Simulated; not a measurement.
# PbIF: where the electrons are, part 2 of 2

Aim: see in PbIF how the density differs from that of free atoms, which states sit where, how charge passes between sublattices, where a hole goes, where an added electron goes and how compression changes the bonding charge. The geometry is as listed and is not relaxed.

DFT r2SCAN, scalar-relativistic, plane waves, PAW.

**7. Removing 0.1 electron a cell**

A uniform background keeps the cell neutral, and the atoms stay fixed.

Input file input.yaml:

```yaml
crystal:
  lattice:
    - [4.2374, 0.0, 0.0]
    - [0.0, 4.2374, 0.0]
    - [0.0, 0.0, 8.8]
  atoms:
    - { symbol: Pb, position: [0.5, 0.0, 0.16392] }
    - { symbol: Pb, position: [0.0, 0.5, 0.83608] }
    - { symbol: I, position: [0.5, 0.0, 0.66297] }
    - { symbol: I, position: [0.0, 0.5, 0.33703] }
    - { symbol: F, position: [0.0, 0.0, 0.0] }
    - { symbol: F, position: [0.5, 0.5, 0.0] }
total_charge: 0.1
basis:
  ecutwfc: 500
  fft_grid_basis: typed
kpoints:
  mp_grid: { grid: [6, 6, 4] }
hamiltonian:
  xc: r2scan
  pseudopotentials: { kind: paw }
scf:
  occupations: { method: gaussian, width: 0.05 }
output:
  forces: true
  stress: true
  eigenvalues: true
  bader: true
  write_density: true
  volumetric_format: npy
```

On the command line:

```
$ dft run input.yaml --threads 2 --pin off --max-ram 4096MiB --backend cpu --events-out ev --progress --plain --runs-dir out
```

The log of the run:

```text
Warning: RAYON_NUM_THREADS=2 ignored (pool sized by the plan → 2); use --threads N
Engine: dft, aarch64-unknown-linux-gnu
Pseudopotentials: kind: paw
Pseudopotential: Pb, paw, valence charge 14, recommended cutoff 500 eV (meta_gga), Pb.paw
Pseudopotential: I, paw, valence charge 17, recommended cutoff 500 eV (meta_gga), I.paw
Pseudopotential: F, paw, valence charge 7, recommended cutoff 500 eV (meta_gga), F.paw
Functional definition: r2SCAN
  parameter k0 = 0.174
  parameter k1 = 0.065
  parameter a1 = 4.9479
  exchange = r2scan_x(k0 = k0, k1 = k1, a1 = a1)
  correlation = r2scan_c
Crystal: 6 atoms, lattice volume = 158.009 Å³
Basis set: ecut = 500 eV, 4001 PW (Γ), exchange–correlation on 128×128×288 points (64 copies of the dense FFT grid, shifted against one another)
Bands: 46, of which v1, the nominal top of the filled ones, is band 38 counted from 1 (37 counted from 0)
Symmetry: 16 space group operations
Space group: P4/nmm (ITA 129), of the structure as read, at distance tolerance 5.4e-5 Å
k-points: 30 of 144
Non-local potential: Pb, projectors of the file, l = 0: 2, l = 1: 2, l = 2: 2, l = 3: 2
Non-local potential: I, projectors of the file, l = 0: 2, l = 1: 2, l = 2: 2, l = 3: 2
Non-local potential: F, projectors of the file, l = 0: 2, l = 1: 2, l = 2: 1
PAW form: soft (Blöchl's): semilocal exchange-correlation on the pseudo side does not see the compensation charge
PAW frozen core: Pb, regenerated for the run's functional (the file was generated under x = pbe(κ = 0.804, μ = 0.2195149727645171), c = pbe(β = 0.06672455060314922))
PAW frozen core: I, regenerated for the run's functional (the file was generated under x = pbe(κ = 0.804, μ = 0.2195149727645171), c = pbe(β = 0.06672455060314922))
PAW frozen core: F, regenerated for the run's functional (the file was generated under x = pbe(κ = 0.804, μ = 0.2195149727645171), c = pbe(β = 0.06672455060314922))
PAW one-centre angular grid: Pb, 590 points (default); XC on 160 Gauss nodes
PAW one-centre angular grid: I, 590 points (default); XC on 160 Gauss nodes
PAW one-centre angular grid: F, 302 points (default); XC on 160 Gauss nodes
Initial density: superposition of atomic densities (neutral atoms scaled as one to the charged cell's electrons: chi_scale 0, normalization atom), corrected by the library's trained network
Initial wavefunctions: pseudopotential atomic-orbital guess
Functional: x = r2scan, c = r2scan; τ floored in thin density (d = 2e-4 eV/Å³)
SCF iter   1: F=—  HF=-40522.113763 eV  |F-HF|=—  |Δ(HF+E_count)|=         —  Δρ=9.85e-3  dr2=1.53e-1  dr2_τ=6.86e-2  ethr=1.77e-3  ⟨swp⟩=9.3  Hψ=6611  notcnv=0  defer=4
preconditioner: auto → LDOS  [metal: Δε(μ)=0.025 eV  Ē_g=14.799 eV  σ=0.050 eV  W_gap=0.27  n_scr=38 (ndim 8)  ℏωp=21.3 eV  f_vac=0.026  D(μ)=1.87/eV (n_scr^D=4)  β→1.0]
SCF iter   2: F=—  HF=-40522.172426 eV  |F-HF|=—  |Δ(HF+E_count)|=   5.87e-2  Δρ=1.43e-2  dr2=2.32e-1  dr2_τ=1.64e-2  ethr=2.02e-4  ⟨swp⟩=3.7  Hψ=2856  notcnv=0  defer=60
SCF iter   3: F=—  HF=-40522.114470 eV  |F-HF|=—  |Δ(HF+E_count)|=   5.80e-2  Δρ=9.40e-4  dr2=1.30e-3  dr2_τ=1.79e-4  ethr=2.02e-4  ⟨swp⟩=2.7  Hψ=2402  notcnv=0  defer=60
SCF iter   4: F=—  HF=-40522.114182 eV  |F-HF|=—  |Δ(HF+E_count)|=   2.88e-4  Δρ=3.55e-4  dr2=1.32e-4  dr2_τ=1.26e-5  ethr=1.71e-6  ⟨swp⟩=2.0  Hψ=2330  notcnv=0  defer=57
SCF iter   5: F=—  HF=-40522.114202 eV  |F-HF|=—  |Δ(HF+E_count)|=   2.02e-5  Δρ=1.18e-4  dr2=2.10e-5  dr2_τ=1.06e-6  ethr=1.74e-7  ⟨swp⟩=2.0  Hψ=2156  notcnv=0  defer=57
SCF iter   6: F=—  HF=-40522.114303 eV  |F-HF|=—  |Δ(HF+E_count)|=   1.01e-4  Δρ=3.18e-5  dr2=2.02e-6  dr2_τ=7.93e-8  ethr=2.77e-8  ⟨swp⟩=2.9  Hψ=2420  notcnv=0  defer=57
SCF iter   7: F=-40522.114302 eV  HF=-40522.114302 eV  |F-HF|=4.03e-8  |Δ(HF+E_count)|=   5.29e-7  Δρ=7.73e-6  dr2=7.87e-8  dr2_τ=3.80e-9  ethr=1.32e-10  ⟨swp⟩=10.8  Hψ=8072  notcnv=0
SCF 1 converged in 7 iterations: F = -40522.114302 eV  dr2 = 7.87e-8
SCF converged after 7 iterations
Free energy (F): -40522.114302 eV
Harris-Foulkes:  -40522.114302 eV  (|F-HF|=4.03e-8)
Internal energy: -40522.111918 eV  (E = F + TS)
E sigma→0 (E₀):  -40522.113110 eV
Entropy (-TS):   -0.002385 eV (-0.397 meV/atom)
Fermi energy:    6.433467 eV
--- Per-component energies (eV) ---
  E_band       = -961.470136
  E_kinetic    = 1362.497337
  E_local      = -7342.070494  (includes V_loc(G=0)·N_el)
  E_nonlocal   = 665.815965
  E_hartree    = 3382.855859
  E_xc         = -818.077317
  E_vxc        = -801.792532  (∫ρ·V_xc dr)
  E_paw        = -30941.975869  (= ΣΔE_a)
  E_vpaw       = -1665.398148  (= ΣTr[D̂ρ^β])
  E_aug_tail   = 0.002110  (compensation charges beyond the density's cutoff)
  E_vtau       = 53.775490  (kinetic-family band-sum trace: ∫τ·v_τ [+ j·A + Jᵃ·Aᵃ] dr)
  E_ewald      = -6833.173836
  E_core_change = 2.014328  (= ΣΔE_core)
  E_smearing   = -0.002385  (= −TS)
  E_closure    = 0.000000  (closes the sum)
  E_deformation_potential = 1.309369  (in the stress; not in F)
  Σ components = -40522.114302   (vs F -40522.114302, Δ=0.00e0)
--- Forces (eV/Å), atoms counted from 1 ---
  atom   1  Pb     0.00000000     0.00000000    -0.14945747
  atom   2  Pb     0.00000000     0.00000000     0.14945747
  atom   3  I      0.00000000     0.00000000    -0.01044002
  atom   4  I      0.00000000     0.00000000     0.01044002
  atom   5  F      0.00000000     0.00000000     0.00000000
  atom   6  F     -0.00000000     0.00000000     0.00000000
  max |Σ_I F_I| component: 0.00e0 eV/Å
--- Stress (GPa, compression-positive) ---
        0.261136       0.000000       0.000000
        0.000000       0.261136       0.000000
        0.000000       0.000000       0.488322
  P = ⅓ Tr σ = 0.3369 GPa (3.369 kbar)
--- Band table (eV; the first three rows and the last of 30) ---
  k-point 0: bands = ["-37.9912", "-37.9909", "-37.9886", "-37.9884", "-37.9702", "-37.9702", "-37.9696", "-37.9696", "-37.9631", "-37.9629", "-17.3947", "-17.0755", "-10.1554", "-10.1428", "-10.1428", "-10.1327", "-10.1270", "-10.0984", "-10.0984", "-10.0856", "-10.0719", "-10.0105", "-5.6662", "-5.3355", "-0.8022", "0.1137", "1.5769", "1.5769", "2.6305", "2.8515", "2.8515", "3.6673", "5.0209", "5.4479", "5.4479", "5.7798", "5.7798", "6.3238", "9.2537", "10.5026", "12.2596", "12.2596", "12.4969", "12.4969", "12.7790", "13.8796"]
  k-point 1: bands = ["-37.9912", "-37.9909", "-37.9886", "-37.9884", "-37.9702", "-37.9702", "-37.9696", "-37.9696", "-37.9631", "-37.9629", "-17.3947", "-17.0755", "-10.1553", "-10.1427", "-10.1427", "-10.1328", "-10.1270", "-10.0985", "-10.0985", "-10.0856", "-10.0719", "-10.0105", "-5.6831", "-5.3151", "-0.8223", "0.1277", "1.5784", "1.5784", "2.6304", "2.8513", "2.8513", "3.6943", "4.9485", "5.3697", "5.3697", "5.8675", "5.8675", "6.4721", "9.0018", "10.5344", "12.1230", "12.1230", "12.6135", "12.6135", "12.8437", "13.7583"]
  k-point 2: bands = ["-37.9912", "-37.9909", "-37.9886", "-37.9884", "-37.9702", "-37.9702", "-37.9696", "-37.9696", "-37.9631", "-37.9629", "-17.3947", "-17.0755", "-10.1552", "-10.1427", "-10.1427", "-10.1329", "-10.1270", "-10.0986", "-10.0986", "-10.0856", "-10.0719", "-10.0105", "-5.6984", "-5.2965", "-0.8418", "0.1411", "1.5800", "1.5800", "2.6304", "2.8511", "2.8511", "3.7216", "4.8873", "5.3125", "5.3125", "5.9342", "5.9342", "6.6148", "8.8007", "10.4803", "12.0322", "12.0322", "12.6842", "12.6842", "12.9269", "13.6219"]
  k-point 29: bands = ["-37.9914", "-37.9914", "-37.9875", "-37.9875", "-37.9704", "-37.9704", "-37.9697", "-37.9697", "-37.9627", "-37.9627", "-17.2214", "-17.2214", "-10.1376", "-10.1376", "-10.1091", "-10.1091", "-10.1030", "-10.1030", "-10.0597", "-10.0597", "-10.0438", "-10.0438", "-4.7994", "-4.7994", "-1.1795", "-1.1795", "1.7124", "1.7124", "2.9414", "2.9414", "3.0713", "3.0713", "4.0986", "4.0986", "4.1888", "4.1888", "5.5602", "5.5602", "10.7723", "10.7723", "10.8114", "10.8114", "11.3803", "11.3803", "16.6075", "16.6075"]
--- Bader charges: 6 sites ---
  site symbol  charge [e]  shift [e]
     0     Pb      1.3807     0.0000
     1     Pb      1.3807     0.0000
     2      I     -0.5235     0.0000
     3      I     -0.5235     0.0000
     4      F     -0.8071     0.0000
     5      F     -0.8071     0.0000
  estimated error of the sums over rays = 1.5e-4 e
```

It took 48 s on 2 threads of Arm Neoverse N1, shared host; peak memory 0.84 GiB.

Change of density for each electron removed.

Density after less before, for each carrier, in a lattice plane of the grid's cell (edges 4.24 and 8.80 Å, at 0.000 of the third edge), which holds Pb and I and F.

Values in 10⁻³ per Å³, 12 rows by 6 columns:
```
 -3.22  -1.42  -2.58  -3.94  -2.58  -1.42
 -1.66  -4.16 -12.58 -19.68 -12.58  -4.16
 -3.98  -9.56 -23.67 -24.81 -23.67  -9.56
 -3.01  -8.26  -0.55 -28.32  -0.55  -8.26
 -1.38  -5.98 -25.79 -34.76 -25.79  -5.98
 -0.78  -1.97  -9.86 -19.07  -9.86  -1.97
 -1.38  -1.26  -1.81  -2.68  -1.81  -1.26
 -3.01  -2.71  -1.65  -0.94  -1.65  -2.71
 -3.98  -3.10  -1.93  -4.54  -1.93  -3.10
 -1.66  -3.13 -10.11  27.71 -10.11  -3.13
 -3.22  -1.66 -17.33  -7.23 -17.33  -1.66
-28.66  -4.33  -4.55  -8.83  -4.55  -4.33
```
Columns run along the first of these edges and rows up along the second, over one cell in 6 and 12 even steps from the bottom left corner. Atoms in the plane (fractional): Pb at (0.50, 0.16), I at (0.50, 0.66), F at (0.00, 0.00).

Describe the change of density.

In space (atomic cells sized by Bader volumes, not orbital character) the change of density that the hole brings, screening included, divides as I about 70 %, Pb about 20 % and F about 10 %; this need not match the band edge's orbital character.
Outside the cores it is densest at the edge of the I core regions.
There is almost no counter-flow of charge.

**8. Adding 0.1 electron a cell**

A uniform background keeps the cell neutral, and the atoms stay fixed.

Input file input.yaml:

```yaml
crystal:
  lattice:
    - [4.2374, 0.0, 0.0]
    - [0.0, 4.2374, 0.0]
    - [0.0, 0.0, 8.8]
  atoms:
    - { symbol: Pb, position: [0.5, 0.0, 0.16392] }
    - { symbol: Pb, position: [0.0, 0.5, 0.83608] }
    - { symbol: I, position: [0.5, 0.0, 0.66297] }
    - { symbol: I, position: [0.0, 0.5, 0.33703] }
    - { symbol: F, position: [0.0, 0.0, 0.0] }
    - { symbol: F, position: [0.5, 0.5, 0.0] }
total_charge: -0.1
basis:
  ecutwfc: 500
  fft_grid_basis: typed
kpoints:
  mp_grid: { grid: [6, 6, 4] }
hamiltonian:
  xc: r2scan
  pseudopotentials: { kind: paw }
scf:
  occupations: { method: gaussian, width: 0.05 }
output:
  forces: true
  stress: true
  eigenvalues: true
  bader: true
  write_density: true
  volumetric_format: npy
```

On the command line:

```
$ dft run input.yaml --threads 2 --pin off --max-ram 4096MiB --backend cpu --events-out ev --progress --plain --runs-dir out
```

The log of the run, cut to the lines that bear on the results:

```text
Warning: RAYON_NUM_THREADS=2 ignored (pool sized by the plan → 2); use --threads N
[...]
[... 5 set-up lines as earlier in the session ...]
[...]
Crystal: 6 atoms, lattice volume = 158.009 Å³
Basis set: ecut = 500 eV, 4001 PW (Γ), exchange–correlation on 128×128×288 points (64 copies of the dense FFT grid, shifted against one another)
Bands: 46, of which v1, the nominal top of the filled ones, is band 38 counted from 1 (37 counted from 0)
[... 2 set-up lines as earlier in the session ...]
k-points: 30 of 144
[...]
Entropy (-TS):   -0.001510 eV (-0.252 meV/atom)
Fermi energy:    9.349863 eV
[...]
--- Forces (eV/Å), atoms counted from 1 ---
  atom   1  Pb     0.00000000     0.00000000    -0.14248574
  atom   2  Pb     0.00000000     0.00000000     0.14248574
  atom   3  I      0.00000000     0.00000000     0.01718919
  atom   4  I      0.00000000     0.00000000    -0.01718919
  atom   5  F      0.00000000     0.00000000     0.00000000
  atom   6  F      0.00000000     0.00000000     0.00000000
[...]
--- Stress (GPa, compression-positive) ---
        0.577361       0.000000       0.000000
        0.000000       0.577361       0.000000
        0.000000       0.000000       0.545229
  P = ⅓ Tr σ = 0.5667 GPa (5.667 kbar)
--- Band table (eV; the first three rows and the last of 30) ---
[...]
--- Bader charges: 6 sites ---
  site symbol  charge [e]  shift [e]
     0     Pb      1.3380     0.0000
     1     Pb      1.3380     0.0000
     2      I     -0.5739     0.0000
     3      I     -0.5739     0.0000
     4      F     -0.8141     0.0000
     5      F     -0.8141     0.0000
  estimated error of the sums over rays = 1.5e-4 e
```

It took 47 s on 2 threads of Arm Neoverse N1, shared host; peak memory 0.84 GiB.

Change of density for each electron added.

Density after less before, for each carrier, in a lattice plane of the grid's cell (edges 4.24 and 8.80 Å, at 0.000 of the third edge), which holds Pb and I and F.

Ten even steps from '0' (-11.30 × 10⁻³ per Å³) to '9' (59.61 × 10⁻³ per Å³):
```
111233433211
111222222211
111122222111
111112221111
111123332111
221222022212
222222122222
112222222221
111222222211
111222222211
111222222211
112223332221
222345554322
222457875422
122343234322
112213931221
112202820221
112221412221
111356665311
741246664214
```
Columns run along the first of these edges and rows up along the second, over one cell in 12 and 20 even steps from the bottom left corner. Atoms in the plane (fractional): Pb at (0.50, 0.16), I at (0.50, 0.66), F at (0.00, 0.00).

Where does the doped charge go?

- In space (atomic cells sized by Bader volumes, not orbital character) the change of density that the added electron brings, screening included, divides as Pb about 45 %, I about 40 % and F about 15 %; this need not match the band edge's orbital character.
- Outside the cores it is densest 1.1 Å from a Pb nucleus.
- There is almost no counter-flow of charge.

**9. The cell at 94 % of its volume**

Fractional coordinates and the k mesh are kept.

Input file input.yaml:

```yaml
crystal:
  lattice:
    - [4.1508981771, 0.0, 0.0]
    - [0.0, 4.1508981771, 0.0]
    - [0.0, 0.0, 8.6203577567]
  atoms:
    - { symbol: Pb, position: [0.5, 0.0, 0.16392] }
    - { symbol: Pb, position: [0.0, 0.5, 0.83608] }
    - { symbol: I, position: [0.5, 0.0, 0.66297] }
    - { symbol: I, position: [0.0, 0.5, 0.33703] }
    - { symbol: F, position: [0.0, 0.0, 0.0] }
    - { symbol: F, position: [0.5, 0.5, 0.0] }
basis:
  ecutwfc: 500
  fft_grid_basis: typed
kpoints:
  mp_grid: { grid: [6, 6, 4] }
hamiltonian:
  xc: r2scan
  pseudopotentials: { kind: paw }
scf:
  occupations: { method: gaussian, width: 0.05 }
output:
  forces: true
  stress: true
  eigenvalues: true
  bader: true
  write_density: true
  volumetric_format: npy
  elf: true
```

On the command line:

```
$ dft run input.yaml --threads 2 --pin off --max-ram 4096MiB --backend cpu --events-out ev --progress --plain --runs-dir out
```

The log of the run, cut to the lines that bear on the results:

```text
Warning: RAYON_NUM_THREADS=2 ignored (pool sized by the plan → 2); use --threads N
[...]
[... 5 set-up lines as earlier in the session ...]
[...]
Crystal: 6 atoms, lattice volume = 148.528 Å³
Basis set: ecut = 500 eV, 3799 PW (Γ), exchange–correlation on 128×128×256 points (64 copies of the dense FFT grid, shifted against one another)
Bands: 46, of which v1, the nominal top of the filled ones, is band 38 counted from 1 (37 counted from 0)
[... 1 set-up line as earlier in the session ...]
Space group: P4/nmm (ITA 129), of the structure as read, at distance tolerance 5.3e-5 Å
k-points: 30 of 144
[...]
E sigma→0 (E₀):  -40521.337790 eV
Fermi energy:    8.599747 eV
[...]
--- Forces (eV/Å), atoms counted from 1 ---
  atom   1  Pb     0.00000000     0.00000000     0.15256710
  atom   2  Pb     0.00000000     0.00000000    -0.15256710
  atom   3  I      0.00000000     0.00000000    -0.19228900
  atom   4  I      0.00000000     0.00000000     0.19228900
  atom   5  F      0.00000000     0.00000000     0.00000000
  atom   6  F      0.00000000     0.00000000     0.00000000
[...]
--- Stress (GPa, compression-positive) ---
        4.201418       0.000000       0.000000
        0.000000       4.201418       0.000000
        0.000000       0.000000       3.665320
  P = ⅓ Tr σ = 4.0227 GPa (40.227 kbar)
--- Band table (eV; the first three rows and the last of 30) ---
[...]
--- Bader charges: 6 sites ---
  site symbol  charge [e]  shift [e]
     0     Pb      1.3579     0.0000
     1     Pb      1.3579     0.0000
     2      I     -0.5499     0.0000
     3      I     -0.5499     0.0000
     4      F     -0.8080     0.0000
     5      F     -0.8080     0.0000
  estimated error of the sums over rays = 2.1e-4 e
```

Wall time 53 s (2 threads of Arm Neoverse N1, shared host); peak memory 0.78 GiB.

Deformation density at this volume.

Deformation density in a lattice plane of the grid's cell (edges 4.15 and 8.62 Å, at 0.000 of the third edge), which holds Pb and I and F.

Ten even steps from '0' (-70.04 × 10⁻³ e/Å³) to '9' (151.59 × 10⁻³ e/Å³):
```
985322222358
543222222234
222333333322
223343334332
233442224433
333423532433
333322322333
333333233333
333334443333
333333333333
333333333333
332222222223
332222122223
322211111222
222223332222
221143034112
221142024112
543124342134
996211111269
597311011379
```
Columns run along the first of these edges and rows up along the second, over one cell in 12 and 20 even steps from the bottom left corner. Atoms in the plane (fractional): Pb at (0.50, 0.16), I at (0.50, 0.66), F at (0.00, 0.00).

- F–Pb (2.51 Å): Δρ is −0.03 e/Å³ at the midpoint, with little build-up between the atoms.
- I–Pb (3.29 Å): Δρ is +0.02 e/Å³ at the midpoint, with little build-up between the atoms.
- In all about 0.21 e an atom is rearranged against the free atoms.
- Bader charges: Pb +1.36, I −0.55 and F −0.81 e.

**10. Results**

What follows sums up all 2 parts.

| quantity | value |
| --- | --- |
| gap on the mesh | 2.13 eV |
| pressure | 0.5 GPa |
| Bader charges | Pb +1.37, I -0.56, F -0.81 e |
| the top of the valence band | I 5p (85 %) |
| the bottom of the conduction band | Pb 6p (85 %) |
| at 94 % volume | 4.0 GPa, gap 2.05 eV, Bader Pb +1.36, I -0.55, F -0.81 e |

In words: In space (atomic cells sized by Bader volumes, not orbital character) the change of density that the hole brings, screening included, divides as I about 70 %, Pb about 20 % and F about 10 %; this need not match the band edge's orbital character. In space (atomic cells sized by Bader volumes, not orbital character) the change of density that the added electron brings, screening included, divides as Pb about 45 %, I about 40 % and F about 15 %; this need not match the band edge's orbital character. F–Pb goes from 2.56 to 2.51 Å with the volume, and the deformation density at its midpoint stays at −0.03 e/Å³. These runs have no spin-orbit coupling; with I, Pb it would split and shift bands.

These are semilocal Kohn-Sham gaps, which aren't the measured quantity. Such gaps usually fall short of the measured ones; spin-orbit coupling, left out here, narrows gaps with I, Pb, so the two errors partly cancel.
